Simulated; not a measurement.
# CHGeO+ (singlet): one geometry, many settings, part 2 of 2

Gaussian basis; the settings change from run to run. Earlier steps stand in the parts before.

## (8) CCSD on RHF/cc-pVDZ

in.yaml

```yaml
crystal:
  periodic: [false, false, false]
  atoms:
    - {symbol: Ge, position_ang: [-0.000004, -0.160430, 2.081234]}
    - {symbol: C, position_ang: [0.000037, -0.167331, 0.306926]}
    - {symbol: O, position_ang: [-0.000016, -0.271400, -0.979246]}
    - {symbol: H, position_ang: [-0.000016, 0.599161, -1.408914]}
basis:
  gaussian: {orbitals: cc-pVDZ}
total_charge: 1
magnetization: {spin_polarized: false}
correlation: {method: ccsd, electrons: all}
scf: {omitted_lower_state_checks: [cluster_reference]}
```

Started as:

```
dft run in.yaml --threads 1 --pin off --events-out ev --progress --plain --max-ram 2393MiB
```

Log:

```text
Functional definition: HF
  name "HF"
  cite "Fock, Z. Phys. 61, 126 (1930) doi:10.1007/BF01340294"
  parent pbe
  exchange = exact_x
  correlation = 0
these checks for a lower state are left out or cut short: cluster_reference
635 factors; integrals over basis functions are off by at most 1.1e-3 eV
mean field evaluation 1: about -59540.0518 eV, gradient 4.9e1 eV
mean field evaluation 2: about -59540.1199 eV, gradient 4.8e1 eV
mean field evaluation 4: about -59545.5372 eV, gradient 3.8e0 eV
mean field evaluation 8: about -59545.6059 eV, gradient 4.0e-1 eV
mean field evaluation 16: about -59541.7051 eV, gradient 2.2e1 eV
mean field evaluation 32: about -59539.9575 eV, gradient 3.7e1 eV
mean field -59545.60679730 eV, -2188.2606883387 hartree, gradient 6.8e-7 eV, S^2 0.000000; 5 other end points of the search recorded, 0 dependent functions left out; unrestricted orbitals would lower it
reference -59545.60679730 eV, -2188.2606883387 hartree; 23, 23 occupied and 37, 37 virtual orbitals, 635 factors
second order -10.61141471 eV of doubles, -0.00000000 eV of singles
cycle   1  -10.78446131 eV  change   -1.7e-1 eV  update   1.2e-1
cycle   2  -11.21867673 eV  change   -4.3e-1 eV  update   4.4e-2
cycle   3  -11.37737433 eV  change   -1.6e-1 eV  update   3.0e-2
cycle   4  -11.36959390 eV  change    7.8e-3 eV  update   9.2e-3
cycle   5  -11.36851084 eV  change    1.1e-3 eV  update   4.1e-3
cycle   6  -11.36999109 eV  change   -1.5e-3 eV  update   1.3e-3
cycle   7  -11.36938548 eV  change    6.1e-4 eV  update   6.2e-4
cycle   8  -11.36917070 eV  change    2.1e-4 eV  update   3.3e-4
cycle   9  -11.36934828 eV  change   -1.8e-4 eV  update   1.9e-4
cycle  10  -11.36935292 eV  change   -4.6e-6 eV  update   8.7e-5
cycle  11  -11.36935368 eV  change   -7.6e-7 eV  update   3.5e-5
Total energy: -59556.97615097 eV, -2188.6785043800 hartree
Checks for a lower state left out: cluster_reference
```

Wall time 3.9 s (1 thread of Arm Neoverse V2, shared host).

From the report: correlation -11.3694 eV; T1 0.016; largest double amplitude 0.13.

## (9) CCSD(T)/def2-SVP

in.yaml, as its differences from that of step 8:

```diff
@@ -8,6 +8,6 @@
 basis:
-  gaussian: {orbitals: cc-pVDZ}
+  gaussian: {orbitals: def2-SVP}
 total_charge: 1
 magnetization: {spin_polarized: false}
-correlation: {method: ccsd, electrons: all}
-scf: {omitted_lower_state_checks: [cluster_reference]}
+hamiltonian: {xc: {name: r2SCAN}}
+correlation: {method: ccsd_t, electrons: outside_noble_gas}
```

The command is unchanged.

Log:

```text
Functional definition: r2SCAN
  name "r2SCAN"
  cite "Furness, Kaplan, Ning, Perdew & Sun, J. Phys. Chem. Lett. 11, 8208 (2020) doi:10.1021/acs.jpclett.0c02405"
  cite "Furness, Kaplan, Ning, Perdew & Sun, J. Phys. Chem. Lett. 11, 9248 (2020) doi:10.1021/acs.jpclett.0c03077"
  parent r2scan
  parameter k0 = 0.174
  parameter k1 = 0.065
  parameter a1 = 4.9479
  exchange = r2scan_x(k0 = k0, k1 = k1, a1 = a1)
  correlation = r2scan_c
643 factors; integrals over basis functions are off by at most 1.3e-3 eV
mean field evaluation 1: about -59541.7793 eV, gradient 1.2e2 eV
mean field evaluation 2: about -59541.7704 eV, gradient 1.2e2 eV
mean field evaluation 4: about -59580.5404 eV, gradient 6.7e1 eV
mean field evaluation 8: about -59595.4400 eV, gradient 6.1e-1 eV
mean field evaluation 16: about -59595.4311 eV, gradient 4.6e-5 eV
mean field evaluation 32: about -59494.1298 eV, gradient 1.1e2 eV
mean field evaluation 64: about -59559.3148 eV, gradient 1.1e1 eV
mean field -59595.43113617 eV, -2190.0916990201 hartree, gradient 2.0e-6 eV, S^2 0.000000; 1 other end points of the search recorded, 0 dependent functions left out; unrestricted orbitals would lower it
unrestricted determinant -59537.03972790 eV, -2187.9458543455 hartree, S^2 0.9297
16 core orbitals not correlated: weight in the atoms' cores, before any rotation towards them, 0.998 or more for the frozen orbitals, at most 0.001 for the correlated occupied ones
reference -59535.70839212 eV, -2187.8969286577 hartree; 7, 7 occupied and 42, 42 virtual orbitals, 643 factors
second order -10.49868500 eV of doubles, -0.44522213 eV of singles
cycle   1  -10.44285477 eV  change    4.8e-1 eV  update   1.3e-1
cycle   2  -10.88279107 eV  change   -4.4e-1 eV  update   6.0e-2
cycle   3  -11.04864916 eV  change   -1.7e-1 eV  update   2.0e-2
cycle   4  -11.04893943 eV  change   -2.9e-4 eV  update   6.8e-3
cycle   5  -11.04791966 eV  change    1.0e-3 eV  update   3.1e-3
cycle   6  -11.04917444 eV  change   -1.3e-3 eV  update   1.4e-3
cycle   7  -11.04815416 eV  change    1.0e-3 eV  update   7.2e-4
cycle   8  -11.04803327 eV  change    1.2e-4 eV  update   3.3e-4
cycle   9  -11.04822617 eV  change   -1.9e-4 eV  update   1.6e-4
cycle  10  -11.04821058 eV  change    1.6e-5 eV  update   6.6e-5
cycle  11  -11.04825213 eV  change   -4.2e-5 eV  update   2.9e-5
cycle  12  -11.04826841 eV  change   -1.6e-5 eV  update   8.1e-6
cycle  13  -11.04826986 eV  change   -1.5e-6 eV  update   3.3e-6
perturbative correction -0.47838228 eV, -0.0175802246 hartree
Total energy: -59547.23504426 eV, -2188.3205253108 hartree
```

Run time: 7.5 s. Hardware: 1 thread of Arm Neoverse V2, shared host.

From the report: correlation -11.5267 eV; T1 0.015; largest double amplitude 0.13. The orbitals are Kohn-Sham ones, so correlation energy and T1 don't compare with those on Hartree-Fock orbitals.

## (10) MP2 on UHF/STO-3G

in.yaml, as its differences from that of step 9:

```diff
@@ -8,6 +8,7 @@
 basis:
-  gaussian: {orbitals: def2-SVP}
+  gaussian: {orbitals: STO-3G}
 total_charge: 1
-magnetization: {spin_polarized: false}
-hamiltonian: {xc: {name: r2SCAN}}
-correlation: {method: ccsd_t, electrons: outside_noble_gas}
+magnetization: {spin_polarized: true, initial_magnetization: 0}
+correlation: {method: mp2, electrons: outside_noble_gas}
+accuracy: high
+scf: {lower_state_search: full}
```

Launched as before.

Log:

```text
Functional definition: HF
  name "HF"
  cite "Fock, Z. Phys. 61, 126 (1930) doi:10.1007/BF01340294"
  parent pbe
  exchange = exact_x
  correlation = 0
423 factors; integrals over basis functions are off by at most 4.8e-9 eV
mean field evaluation 1: about -58862.6654 eV, gradient 1.7e1 eV
mean field evaluation 2: about -58862.7506 eV, gradient 1.7e1 eV
mean field evaluation 4: about -58865.0614 eV, gradient 1.3e0 eV
mean field evaluation 8: about -58865.0780 eV, gradient 2.0e-2 eV
mean field evaluation 16: about -58865.1521 eV, gradient 6.5e-1 eV
mean field evaluation 32: about -58865.4473 eV, gradient 6.7e-1 eV
mean field evaluation 64: about -58865.5236 eV, gradient 6.8e-2 eV
mean field evaluation 96: about -58865.2562 eV, gradient 3.9e-1 eV
mean field evaluation 128: about -58865.2676 eV, gradient 1.6e0 eV
mean field evaluation 160: about -58865.5027 eV, gradient 6.3e-1 eV
mean field evaluation 192: about -58865.0780 eV, gradient 1.1e-6 eV
mean field evaluation 224: about -58865.4171 eV, gradient 6.4e-1 eV
mean field -58865.52211372 eV, -2163.2680371952 hartree, gradient 1.8e-8 eV, S^2 1.015479; 19 other end points of the search recorded, 0 dependent functions left out
16 core orbitals not correlated, not the lowest: weight in the atoms' cores, before any rotation towards them, 0.620 or more for the frozen orbitals, at most 0.315 for the correlated occupied ones
reference -58865.52211372 eV, -2163.2680371952 hartree; 7, 7 occupied and 6, 6 virtual orbitals, 423 factors
second order -3.21533050 eV of doubles, -0.00000000 eV of singles
Total energy: -58868.73744422 eV, -2163.3861984117 hartree
```

It took 1.8 s on 1 thread of Arm Neoverse V2, shared host.

From the report: ⟨S²⟩ of the determinant 1.015 (pure singlet: 0.00). The determinant is far from a pure spin state, so its energy mixes those of several spin states (harmless only where they are near-degenerate, as at dissociation).

## (11) The runs in one table

```tsv
level	correlated	functions	energy (eV)	time
BCCD(T) on UHF/cc-pVDZ	outside noble gas	60	-59556.5853	2.3 s
MRCISD+Q(6,4)/STO-3G	valence	29	-58870.2891	1.4 s
HF/6-31G* (beside a point charge)		67	-59541.3725	0.93 s
BCCD(T) on RHF/cc-pVDZ	outside noble gas	60	-59556.5853	1.1 s
CCSD(T)/cc-pVDZ (on B3LYP orbitals)	outside noble gas	60	-59556.4412	13 s
BCCD/cc-pVDZ (on PBE0 orbitals)	outside noble gas	60	-59555.9732	7.5 s
CCSD on RHF/cc-pVDZ	all	60	-59556.9762	3.9 s
CCSD(T)/def2-SVP (on r2SCAN orbitals)	outside noble gas	65	-59547.2350	7.5 s
MP2 on UHF/STO-3G	outside noble gas	29	-58868.7374	1.8 s
```

## (12) Results

What follows sums up all 2 parts.

| quantity | value |
| --- | --- |
| runs | 9 |
| quickest | HF/6-31G* (beside a point charge), 0.93 s |
| slowest | CCSD(T)/cc-pVDZ (on B3LYP orbitals), 13 s |

What this shows: Total energies in different bases, with other cores or another treatment of relativity can't be set against each other. CCSD(T)/cc-pVDZ (on B3LYP orbitals) took 13 times as long as HF/6-31G* (beside a point charge); the jobs differ in more than the method.
